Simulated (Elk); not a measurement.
# AlN under changes of volume

One of the cells (10.626 Å³/atom); the others are scaled copies at fixed shape and fractional positions:

```
Al N
1.0
     0.00000    2.19846    2.19846
     2.19846    0.00000    2.19846
     2.19846    2.19846    0.00000
Al N
1 1
Cartesian
  0.0000 0.0000 0.0000
  1.0992 1.0992 1.0992
```

Measurements of this composition are mostly on another form, of space group No. 186.

```yaml
Program: Elk 11.2.3 (patched build)
Functional: PBE
Potentials_or_basis: APW+lo converged
rgkmax: 10
k_mesh: 10 × 10 × 10
Occupations: fermi-dirac, width 0.05 eV
Spin: no spin polarisation
```

```tsv
volume (Å³/atom)	energy over the lowest point (meV/atom)	gap on the mesh (eV)
9.792	?	?
10.001	27.94	3.34
10.209	12.75	3.33
10.626	0.00	3.31
10.834	1.37	3.29
11.042	7.28	3.28
```

What does the run at 9.792 Å³/atom give?

Energy over the lowest point 49.81 meV/atom; gap on the mesh 3.35 eV.

Worked out: A Birch-Murnaghan fit of order 3 (a polynomial in V^(-2/3)) to the other rows has its minimum at 10.67 Å³/atom with B0 = V·E''(V) = 193 GPa and B' = 4.0. It gives 49.94 meV/atom at 9.792 Å³/atom, against the run's 49.81. 

Energies are extrapolated to zero smearing.

Caveats: some core charge leaks from the spheres.

A mesh can miss the band edges.

Timing: 6 timed runs behind this (PBE equation of state; inputs of 2 atoms) took 99 s to 2 min of wall time each (median 1.8 min), on 2 threads of AMD EPYC 9R45 (Zen 5). Launch command: `OMP_NUM_THREADS=2 elk`. The hosts were shared, so the times are rough.
